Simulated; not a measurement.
**GeC2 (singlet): PBE, BLYP, r2SCAN, B97M-V, PBE0, B3LYP, wB97M-V, B2PLYP over vertical spin and charge gaps, def2-QZVPP**

Aim: run GeC2 (singlet) with these functionals over vertical spin and charge gaps, and hold them against the top wave-function level at the same points.

The runs use an electronic-structure code, Gaussian basis; def2-QZVPP, all electrons in the functionals, frozen cores in the correlation of double hybrids and RPA.

The runs, in order: PBE, BLYP, r2SCAN, B97M-V, PBE0, B3LYP, wB97M-V, B2PLYP, at charge 0, singlet; charge 0, triplet; charge 1, doublet (not every functional at every point).

6 further runs of the same task are left out: 1 that didn't finish, 5 set aside as unsound or not needed.

### Step 1. What is computed

The geometry is a PBE0/def2-TZVP stationary point (not a proven minimum). No spin-orbit coupling is included. The filled d shell of Ge may be among the frozen orbitals whatever the setting's name suggests.

3 atoms, charge 0, spin multiplicity 1.

Atoms are counted from 1 here; the program's logs count them from 0.

Bond lengths: C1–C2 1.278 Å, C2–Ge3 1.797 Å. Angles: C1–C2–Ge3 95.5°.

No dispersion term is added; B97M-V, wB97M-V hold VV10 nonlocal correlation. B3LYP takes the VWN-RPA correlation.

The geometry shown and the zero of energy belong to the point charge 0, singlet. The yardstick, RCCSD(T), and other wave-function levels (R restricted, U unrestricted, valence and pair active spaces) come from earlier runs.

### Step 2. PBE, charge 0, singlet

File in.yaml:

```yaml
crystal:
  periodic: [false, false, false]
  atoms:
    - {symbol: C, position_ang: [0.000000, -0.475948, 1.772238]}
    - {symbol: C, position_ang: [0.000000, 0.653827, 1.174711]}
    - {symbol: Ge, position_ang: [0.000000, -0.029412, -0.487265]}
basis:
  gaussian: {orbitals: "def2-QZVPP.json"}
hamiltonian: {xc: {name: PBE}}
output: {orbitals: {seedname: orbitals}}
```

Command:

```
> dft run in.yaml --threads 1 --pin off --events-out ev --progress --plain --max-ram 2393MiB
```

The log of the run:

```text
Functional definition: PBE
  name "PBE"
  cite "Perdew, Burke & Ernzerhof, Phys. Rev. Lett. 77, 3865 (1996) doi:10.1103/PhysRevLett.77.3865"
  parent pbe
  parameter kappa = 0.804
  parameter beta = 0.06672455060314922
  exchange = pbe_x(kappa = kappa, mu = beta*pi^2/3)
  correlation = pbe_c(beta = beta)
835 factors; their error is unknown
mean field evaluation 1: about -58566.0294 eV, gradient 7.0e1 eV
mean field evaluation 2: about -58441.2533 eV, gradient 1.8e2 eV
mean field evaluation 4: about -58570.8850 eV, gradient 5.1e1 eV
mean field evaluation 8: about -58578.6136 eV, gradient 2.8e-1 eV
mean field evaluation 16: about -58578.6034 eV, gradient 2.3e-4 eV
mean field -58578.60337258 eV, -2152.7239679387 hartree, gradient 7.7e-5 eV, S^2 0.000000; 0 other end points of the search recorded, 0 dependent functions left out
reference -58578.60340419 eV, -2152.7239691006 hartree; 22, 22 occupied and 181, 181 virtual orbitals, 835 factors
Total energy: -58578.60340419 eV, -2152.7239691006 hartree
```

It took 3.3 s on 1 thread of Arm Neoverse V2, shared host.

### Step 3. PBE, charge 1, doublet

in.yaml, as its differences from that of step 2:

```diff
@@ -8,2 +8,4 @@
   gaussian: {orbitals: "def2-QZVPP.json"}
+total_charge: 1
+magnetization: {spin_polarized: true, initial_magnetization: 1}
 hamiltonian: {xc: {name: PBE}}
```

Same command.

The log of the run:

```text
Functional definition: PBE
  name "PBE"
  cite "Perdew, Burke & Ernzerhof, Phys. Rev. Lett. 77, 3865 (1996) doi:10.1103/PhysRevLett.77.3865"
  parent pbe
  parameter kappa = 0.804
  parameter beta = 0.06672455060314922
  exchange = pbe_x(kappa = kappa, mu = beta*pi^2/3)
  correlation = pbe_c(beta = beta)
835 factors; their error is unknown
mean field evaluation 1: about -58538.2832 eV, gradient 7.2e1 eV
mean field evaluation 2: about -58313.1247 eV, gradient 1.8e2 eV
mean field evaluation 4: about -58565.6874 eV, gradient 2.6e1 eV
mean field evaluation 8: about -58569.1632 eV, gradient 4.1e-1 eV
mean field evaluation 16: about -58569.1542 eV, gradient 1.4e-3 eV
mean field evaluation 32: about -58569.1542 eV, gradient 9.6e-6 eV
mean field -58569.15424695 eV, -2152.3767189767 hartree, gradient 5.0e-5 eV, S^2 0.759313; 1 other end points of the search recorded, 0 dependent functions left out
reference -58569.15428506 eV, -2152.3767203774 hartree; 22, 21 occupied and 181, 182 virtual orbitals, 835 factors
Total energy: -58569.15428506 eV, -2152.3767203774 hartree
```

It took 12 s on 1 thread of Arm Neoverse V2, shared host; peak memory 0.37 GiB.

From the report: ⟨S²⟩ of the determinant 0.759 (pure doublet: 0.75).

From charge 0, singlet: +9.449 eV.

### Step 4. BLYP, charge 0, singlet

in.yaml, as its differences from that of step 3:

```diff
@@ -8,5 +8,2 @@
   gaussian: {orbitals: "def2-QZVPP.json"}
-total_charge: 1
-magnetization: {spin_polarized: true, initial_magnetization: 1}
-hamiltonian: {xc: {name: PBE}}
-output: {orbitals: {seedname: orbitals}}
+hamiltonian: {xc: {name: BLYP}}
```

Same command.

The log of the run:

```text
Functional definition: BLYP
  name "BLYP"
  cite "Becke, Phys. Rev. A 38, 3098 (1988) doi:10.1103/PhysRevA.38.3098"
  cite "Lee, Yang & Parr, Phys. Rev. B 37, 785 (1988) doi:10.1103/PhysRevB.37.785"
  parameter beta = 0.0042
  parameter a = 0.04918
  parameter b = 0.132
  parameter c = 0.2533
  parameter d = 0.349
  exchange = b88_x(beta = beta)
  correlation = lyp_c(a = a, b = b, c = c, d = d)
835 factors; their error is unknown
mean field evaluation 1: about -58577.6891 eV, gradient 7.2e1 eV
mean field evaluation 2: about -58442.3504 eV, gradient 1.9e2 eV
mean field evaluation 4: about -58576.2152 eV, gradient 6.8e1 eV
mean field evaluation 8: about -58591.1683 eV, gradient 3.8e-1 eV
mean field evaluation 16: about -58591.1579 eV, gradient 2.0e-4 eV
mean field -58591.15792129 eV, -2153.1853390942 hartree, gradient 4.7e-5 eV, S^2 0.000000; 0 other end points of the search recorded, 0 dependent functions left out
reference -58591.15817694 eV, -2153.1853484890 hartree; 22, 22 occupied and 181, 181 virtual orbitals, 835 factors
Total energy: -58591.15817694 eV, -2153.1853484890 hartree
```

Wall time 3.2 s (1 thread of Arm Neoverse V2, shared host).

### Step 5. BLYP, charge 1, doublet

in.yaml, as its differences from that of step 4:

```diff
@@ -8,2 +8,4 @@
   gaussian: {orbitals: "def2-QZVPP.json"}
+total_charge: 1
+magnetization: {spin_polarized: true, initial_magnetization: 1}
 hamiltonian: {xc: {name: BLYP}}
```

The command is unchanged.

The log of the run:

```text
Functional definition: BLYP
  name "BLYP"
  cite "Becke, Phys. Rev. A 38, 3098 (1988) doi:10.1103/PhysRevA.38.3098"
  cite "Lee, Yang & Parr, Phys. Rev. B 37, 785 (1988) doi:10.1103/PhysRevB.37.785"
  parameter beta = 0.0042
  parameter a = 0.04918
  parameter b = 0.132
  parameter c = 0.2533
  parameter d = 0.349
  exchange = b88_x(beta = beta)
  correlation = lyp_c(a = a, b = b, c = c, d = d)
835 factors; their error is unknown
mean field evaluation 1: about -58549.4744 eV, gradient 7.5e1 eV
mean field evaluation 2: about -58309.3489 eV, gradient 1.8e2 eV
mean field evaluation 4: about -58578.0740 eV, gradient 2.7e1 eV
mean field evaluation 8: about -58581.7744 eV, gradient 6.1e-1 eV
mean field evaluation 16: about -58581.7669 eV, gradient 2.6e-3 eV
mean field evaluation 32: about -58579.3061 eV, gradient 1.1e1 eV
mean field -58581.76688843 eV, -2152.8402250019 hartree, gradient 8.5e-5 eV, S^2 0.757538; 4 other end points of the search recorded, 0 dependent functions left out
reference -58581.76716609 eV, -2152.8402352060 hartree; 22, 21 occupied and 181, 182 virtual orbitals, 835 factors
Total energy: -58581.76716609 eV, -2152.8402352060 hartree
```

It took 23 s on 1 thread of Arm Neoverse V2, shared host; peak memory 0.4 GiB.

From the report: ⟨S²⟩ of the determinant 0.758 (pure doublet: 0.75).

From charge 0, singlet: +9.391 eV.

### Step 6. r2SCAN, charge 0, singlet

in.yaml, as its differences from that of step 5:

```diff
@@ -8,4 +8,2 @@
   gaussian: {orbitals: "def2-QZVPP.json"}
-total_charge: 1
-magnetization: {spin_polarized: true, initial_magnetization: 1}
-hamiltonian: {xc: {name: BLYP}}
+hamiltonian: {xc: {name: r2SCAN}}
```

Same command.

The log of the run:

```text
Functional definition: r2SCAN
  name "r2SCAN"
  cite "Furness, Kaplan, Ning, Perdew & Sun, J. Phys. Chem. Lett. 11, 8208 (2020) doi:10.1021/acs.jpclett.0c02405"
  cite "Furness, Kaplan, Ning, Perdew & Sun, J. Phys. Chem. Lett. 11, 9248 (2020) doi:10.1021/acs.jpclett.0c03077"
  parent r2scan
  parameter k0 = 0.174
  parameter k1 = 0.065
  parameter a1 = 4.9479
  exchange = r2scan_x(k0 = k0, k1 = k1, a1 = a1)
  correlation = r2scan_c
835 factors; their error is unknown
mean field evaluation 1: about -58577.6277 eV, gradient 6.2e1 eV
mean field evaluation 2: about -58479.5900 eV, gradient 1.6e2 eV
mean field evaluation 4: about -58585.2057 eV, gradient 3.3e1 eV
mean field evaluation 8: about -58587.9979 eV, gradient 2.4e-1 eV
mean field evaluation 16: about -58587.9929 eV, gradient 1.8e-4 eV
mean field -58587.99287458 eV, -2153.0690257729 hartree, gradient 1.7e-5 eV, S^2 0.000000; 0 other end points of the search recorded, 0 dependent functions left out
reference -58587.99288471 eV, -2153.0690261453 hartree; 22, 22 occupied and 181, 181 virtual orbitals, 835 factors
Total energy: -58587.99288471 eV, -2153.0690261453 hartree
```

Run time: 7 s. Hardware: 1 thread of Arm Neoverse V2, shared host.

### Step 7. r2SCAN, charge 1, doublet

in.yaml, as its differences from that of step 6:

```diff
@@ -8,2 +8,4 @@
   gaussian: {orbitals: "def2-QZVPP.json"}
+total_charge: 1
+magnetization: {spin_polarized: true, initial_magnetization: 1}
 hamiltonian: {xc: {name: r2SCAN}}
```

The command is unchanged.

The log of the run:

```text
Functional definition: r2SCAN
  name "r2SCAN"
  cite "Furness, Kaplan, Ning, Perdew & Sun, J. Phys. Chem. Lett. 11, 8208 (2020) doi:10.1021/acs.jpclett.0c02405"
  cite "Furness, Kaplan, Ning, Perdew & Sun, J. Phys. Chem. Lett. 11, 9248 (2020) doi:10.1021/acs.jpclett.0c03077"
  parent r2scan
  parameter k0 = 0.174
  parameter k1 = 0.065
  parameter a1 = 4.9479
  exchange = r2scan_x(k0 = k0, k1 = k1, a1 = a1)
  correlation = r2scan_c
835 factors; their error is unknown
mean field evaluation 1: about -58553.0798 eV, gradient 6.5e1 eV
mean field evaluation 2: about -58383.4311 eV, gradient 1.6e2 eV
mean field evaluation 4: about -58572.7852 eV, gradient 3.2e1 eV
mean field evaluation 8: about -58578.5248 eV, gradient 4.5e-1 eV
mean field evaluation 16: about -58578.5235 eV, gradient 3.8e-3 eV
mean field -58578.52344968 eV, -2152.7210308265 hartree, gradient 5.6e-5 eV, S^2 0.772508; 0 other end points of the search recorded, 0 dependent functions left out
reference -58578.52346384 eV, -2152.7210313467 hartree; 22, 21 occupied and 181, 182 virtual orbitals, 835 factors
Total energy: -58578.52346384 eV, -2152.7210313467 hartree
```

It took 15 s on 1 thread of Arm Neoverse V2, shared host; peak memory 0.28 GiB.

From the report: ⟨S²⟩ of the determinant 0.773 (pure doublet: 0.75).

From charge 0, singlet: +9.469 eV.

### Step 8. B97M-V, charge 0, singlet

in.yaml, as its differences from that of step 7:

```diff
@@ -8,4 +8,2 @@
   gaussian: {orbitals: "def2-QZVPP.json"}
-total_charge: 1
-magnetization: {spin_polarized: true, initial_magnetization: 1}
-hamiltonian: {xc: {name: r2SCAN}}
+hamiltonian: {xc: {name: B97M-V}}
```

Same command.

The log of the run, cut to the lines that bear on the results:

```text
Functional definition: B97M-V
  name "B97M-V"
  cite "Mardirossian & Head-Gordon, J. Chem. Phys. 142, 074111 (2015) doi:10.1063/1.4907719"
  cite "Becke, J. Chem. Phys. 107, 8554 (1997) doi:10.1063/1.475007"
  cite "Vydrov & Van Voorhis, J. Chem. Phys. 133, 244103 (2010) doi:10.1063/1.3521275"
  # Of w^i u^j: cxij and so on, Table III.
[...]
  gx(w, u) = cx00 + cx01*u + cx02*u^2 + (cx10 + cx11*u)*w
  gss(w, u) = css00 + css02*u^2 + css10*w + (css32*w^3 + css42*w^4)*u^2
  gos(w, u) = cos00 + cos01*u + cos03*u^3 + cos10*w + cos32*w^3*u^2
[...]
      + integral(e_c_pw_mod_opposite_spin*gos(b97_w_opposite, b97_u_opposite)) + vv10(b, c)
835 factors; their error is unknown
[...]
mean field -58579.08857001 eV, -2152.7417986154 hartree, gradient 2.0e-5 eV, S^2 0.000000; 0 other end points of the search recorded, 0 dependent functions left out
reference -58579.08861705 eV, -2152.7418003441 hartree; 22, 22 occupied and 181, 181 virtual orbitals, 835 factors
Total energy: -58579.08861705 eV, -2152.7418003441 hartree
```

Wall time 12 s (1 thread of Arm Neoverse V2, shared host).

### Step 9. B97M-V, charge 1, doublet

in.yaml, as its differences from that of step 8:

```diff
@@ -8,2 +8,4 @@
   gaussian: {orbitals: "def2-QZVPP.json"}
+total_charge: 1
+magnetization: {spin_polarized: true, initial_magnetization: 1}
 hamiltonian: {xc: {name: B97M-V}}
```

Same command.

The log of the run, cut to the lines that bear on the results:

```text
Functional definition: B97M-V
  name "B97M-V"
  cite "Mardirossian & Head-Gordon, J. Chem. Phys. 142, 074111 (2015) doi:10.1063/1.4907719"
  cite "Becke, J. Chem. Phys. 107, 8554 (1997) doi:10.1063/1.475007"
  cite "Vydrov & Van Voorhis, J. Chem. Phys. 133, 244103 (2010) doi:10.1063/1.3521275"
  # Of w^i u^j: cxij and so on, Table III.
[...]
  gx(w, u) = cx00 + cx01*u + cx02*u^2 + (cx10 + cx11*u)*w
  gss(w, u) = css00 + css02*u^2 + css10*w + (css32*w^3 + css42*w^4)*u^2
  gos(w, u) = cos00 + cos01*u + cos03*u^3 + cos10*w + cos32*w^3*u^2
[...]
      + integral(e_c_pw_mod_opposite_spin*gos(b97_w_opposite, b97_u_opposite)) + vv10(b, c)
835 factors; their error is unknown
[...]
mean field -58569.53542762 eV, -2152.3907271079 hartree, gradient 2.5e-5 eV, S^2 0.767545; 3 other end points of the search recorded, 0 dependent functions left out
reference -58569.53548183 eV, -2152.3907291001 hartree; 22, 21 occupied and 181, 182 virtual orbitals, 835 factors
Total energy: -58569.53548183 eV, -2152.3907291001 hartree
```

Run time: 39 s. Hardware: 1 thread of Arm Neoverse V2, shared host; peak memory 0.47 GiB.

From the report: ⟨S²⟩ of the determinant 0.768 (pure doublet: 0.75).

From charge 0, singlet: +9.553 eV.

### Step 10. PBE0, charge 0, singlet

in.yaml, as its differences from that of step 9:

```diff
@@ -8,4 +8,3 @@
   gaussian: {orbitals: "def2-QZVPP.json"}
-total_charge: 1
-magnetization: {spin_polarized: true, initial_magnetization: 1}
-hamiltonian: {xc: {name: B97M-V}}
+hamiltonian: {xc: {name: PBE0}}
+output: {orbitals: {seedname: orbitals}}
```

Same command.

The log of the run:

```text
Functional definition: PBE0
  name "PBE0"
  cite "Adamo & Barone, J. Chem. Phys. 110, 6158 (1999) doi:10.1063/1.478522"
  cite "Perdew, Burke & Ernzerhof, Phys. Rev. Lett. 77, 3865 (1996) doi:10.1103/PhysRevLett.77.3865"
  parent pbe
  parameter a = 0.25
  parameter kappa = 0.804
  parameter beta = 0.06672455060314922
  exchange = (1 - a)*pbe_x(kappa = kappa, mu = beta*pi^2/3) + a*exact_x
  correlation = pbe_c(beta = beta)
882 factors; their error is unknown
mean field evaluation 1: about -58570.7879 eV, gradient 5.7e1 eV
mean field evaluation 2: about -58497.9858 eV, gradient 1.5e2 eV
mean field evaluation 4: about -58578.8784 eV, gradient 1.8e1 eV
mean field evaluation 8: about -58579.6568 eV, gradient 1.1e-1 eV
mean field evaluation 16: about -58579.8007 eV, gradient 4.2e-5 eV
mean field -58579.80070120 eV, -2152.7679689539 hartree, gradient 6.6e-5 eV, S^2 0.000000; 0 other end points of the search recorded, 0 dependent functions left out
reference -58579.80072498 eV, -2152.7679698278 hartree; 22, 22 occupied and 181, 181 virtual orbitals, 882 factors
Total energy: -58579.80072498 eV, -2152.7679698278 hartree
```

Run time: 4.8 s. Hardware: 1 thread of Arm Neoverse V2, shared host; peak memory 0.37 GiB.

### Step 11. PBE0, charge 1, doublet

in.yaml, as its differences from that of step 10:

```diff
@@ -8,2 +8,4 @@
   gaussian: {orbitals: "def2-QZVPP.json"}
+total_charge: 1
+magnetization: {spin_polarized: true, initial_magnetization: 1}
 hamiltonian: {xc: {name: PBE0}}
```

Launched as before.

The log of the run:

```text
Functional definition: PBE0
  name "PBE0"
  cite "Adamo & Barone, J. Chem. Phys. 110, 6158 (1999) doi:10.1063/1.478522"
  cite "Perdew, Burke & Ernzerhof, Phys. Rev. Lett. 77, 3865 (1996) doi:10.1103/PhysRevLett.77.3865"
  parent pbe
  parameter a = 0.25
  parameter kappa = 0.804
  parameter beta = 0.06672455060314922
  exchange = (1 - a)*pbe_x(kappa = kappa, mu = beta*pi^2/3) + a*exact_x
  correlation = pbe_c(beta = beta)
882 factors; their error is unknown
mean field evaluation 1: about -58548.6719 eV, gradient 5.9e1 eV
mean field evaluation 2: about -58411.3794 eV, gradient 1.4e2 eV
mean field evaluation 4: about -58564.6614 eV, gradient 3.1e1 eV
mean field evaluation 8: about -58570.0735 eV, gradient 1.6e0 eV
mean field evaluation 16: about -58570.2609 eV, gradient 1.4e-2 eV
mean field evaluation 32: about -58569.9175 eV, gradient 2.2e0 eV
mean field -58570.26086002 eV, -2152.4173862569 hartree, gradient 7.9e-6 eV, S^2 0.768310; 4 other end points of the search recorded, 0 dependent functions left out
reference -58570.26088848 eV, -2152.4173873029 hartree; 22, 21 occupied and 181, 182 virtual orbitals, 882 factors
Total energy: -58570.26088848 eV, -2152.4173873029 hartree
```

Run time: 18 s. Hardware: 1 thread of Arm Neoverse V2, shared host; peak memory 0.46 GiB.

From the report: ⟨S²⟩ of the determinant 0.768 (pure doublet: 0.75).

From charge 0, singlet: +9.540 eV.

### Step 12. B3LYP, charge 0, singlet

in.yaml, as its differences from that of step 11:

```diff
@@ -8,5 +8,2 @@
   gaussian: {orbitals: "def2-QZVPP.json"}
-total_charge: 1
-magnetization: {spin_polarized: true, initial_magnetization: 1}
-hamiltonian: {xc: {name: PBE0}}
-output: {orbitals: {seedname: orbitals}}
+hamiltonian: {xc: {name: B3LYP}}
```

Same command.

The log of the run, cut to the lines that bear on the results:

```text
Functional definition: B3LYP
  name "B3LYP"
  cite "Stephens, Devlin, Chabalowski & Frisch, J. Phys. Chem. 98, 11623 (1994) doi:10.1021/j100096a001"
  cite "Becke, Phys. Rev. A 38, 3098 (1988) doi:10.1103/PhysRevA.38.3098"
  cite "Lee, Yang & Parr, Phys. Rev. B 37, 785 (1988) doi:10.1103/PhysRevB.37.785"
  cite "Vosko, Wilk & Nusair, Can. J. Phys. 58, 1200 (1980) doi:10.1139/p80-159"
[...]
882 factors; their error is unknown
[...]
mean field -58591.02774997 eV, -2153.1805553864 hartree, gradient 7.2e-5 eV, S^2 0.000000; 0 other end points of the search recorded, 0 dependent functions left out
reference -58591.02794041 eV, -2153.1805623848 hartree; 22, 22 occupied and 181, 181 virtual orbitals, 882 factors
Total energy: -58591.02794041 eV, -2153.1805623848 hartree
```

It took 5 s on 1 thread of Arm Neoverse V2, shared host; peak memory 0.37 GiB.

### Step 13. B3LYP, charge 1, doublet

in.yaml, as its differences from that of step 12:

```diff
@@ -8,2 +8,4 @@
   gaussian: {orbitals: "def2-QZVPP.json"}
+total_charge: 1
+magnetization: {spin_polarized: true, initial_magnetization: 1}
 hamiltonian: {xc: {name: B3LYP}}
```

Launched as before.

The log of the run, cut to the lines that bear on the results:

```text
Functional definition: B3LYP
  name "B3LYP"
  cite "Stephens, Devlin, Chabalowski & Frisch, J. Phys. Chem. 98, 11623 (1994) doi:10.1021/j100096a001"
  cite "Becke, Phys. Rev. A 38, 3098 (1988) doi:10.1103/PhysRevA.38.3098"
  cite "Lee, Yang & Parr, Phys. Rev. B 37, 785 (1988) doi:10.1103/PhysRevB.37.785"
  cite "Vosko, Wilk & Nusair, Can. J. Phys. 58, 1200 (1980) doi:10.1139/p80-159"
[...]
882 factors; their error is unknown
[...]
mean field -58581.38240139 eV, -2152.8260953640 hartree, gradient 5.9e-5 eV, S^2 0.762776; 3 other end points of the search recorded, 0 dependent functions left out
reference -58581.38261055 eV, -2152.8261030503 hartree; 22, 21 occupied and 181, 182 virtual orbitals, 882 factors
Total energy: -58581.38261055 eV, -2152.8261030503 hartree
```

It took 15 s on 1 thread of Arm Neoverse V2, shared host; peak memory 0.45 GiB.

From the report: ⟨S²⟩ of the determinant 0.763 (pure doublet: 0.75).

From charge 0, singlet: +9.645 eV.

### Step 14. wB97M-V, charge 0, singlet

in.yaml, as its differences from that of step 13:

```diff
@@ -8,4 +8,3 @@
   gaussian: {orbitals: "def2-QZVPP.json"}
-total_charge: 1
-magnetization: {spin_polarized: true, initial_magnetization: 1}
-hamiltonian: {xc: {name: B3LYP}}
+hamiltonian: {xc: {name: wB97M-V}}
+output: {orbitals: {seedname: orbitals}}
```

The command is unchanged.

The log of the run, cut to the lines that bear on the results:

```text
Functional definition: wB97M-V
  name "wB97M-V"
  cite "Mardirossian & Head-Gordon, J. Chem. Phys. 144, 214110 (2016) doi:10.1063/1.4952647"
  cite "Becke, J. Chem. Phys. 107, 8554 (1997) doi:10.1063/1.475007"
  cite "Vydrov & Van Voorhis, J. Chem. Phys. 133, 244103 (2010) doi:10.1063/1.3521275"
  # Of w^i u^j: cxij and so on, Table III.
[...]
  gx(w, u) = 1 - cx + cx01*u + cx10*w
  gss(w, u) = css00 + css04*u^4 + css10*w + css20*w^2 + css43*w^4*u^3
  gos(w, u) = cos00 + cos10*w + (cos20 + cos21*u)*w^2 + (cos60 + cos61*u)*w^6
[...]
      + integral(e_c_pw_mod_opposite_spin*gos(b97_w_opposite, b97_u_opposite)) + vv10(b, c)
870 factors; their error is unknown
158 factors; integrals over basis functions are off by at most 4.0e-5 eV
[...]
mean field -58586.09522380 eV, -2152.9992883932 hartree, gradient 6.4e-5 eV, S^2 0.000000; 0 other end points of the search recorded, 0 dependent functions left out
reference -58586.09526219 eV, -2152.9992898037 hartree; 22, 22 occupied and 181, 181 virtual orbitals, 870 factors
Total energy: -58586.09526219 eV, -2152.9992898037 hartree
```

It took 15 s on 1 thread of Arm Neoverse V2, shared host; peak memory 0.46 GiB.

[end of part 1 of 2]
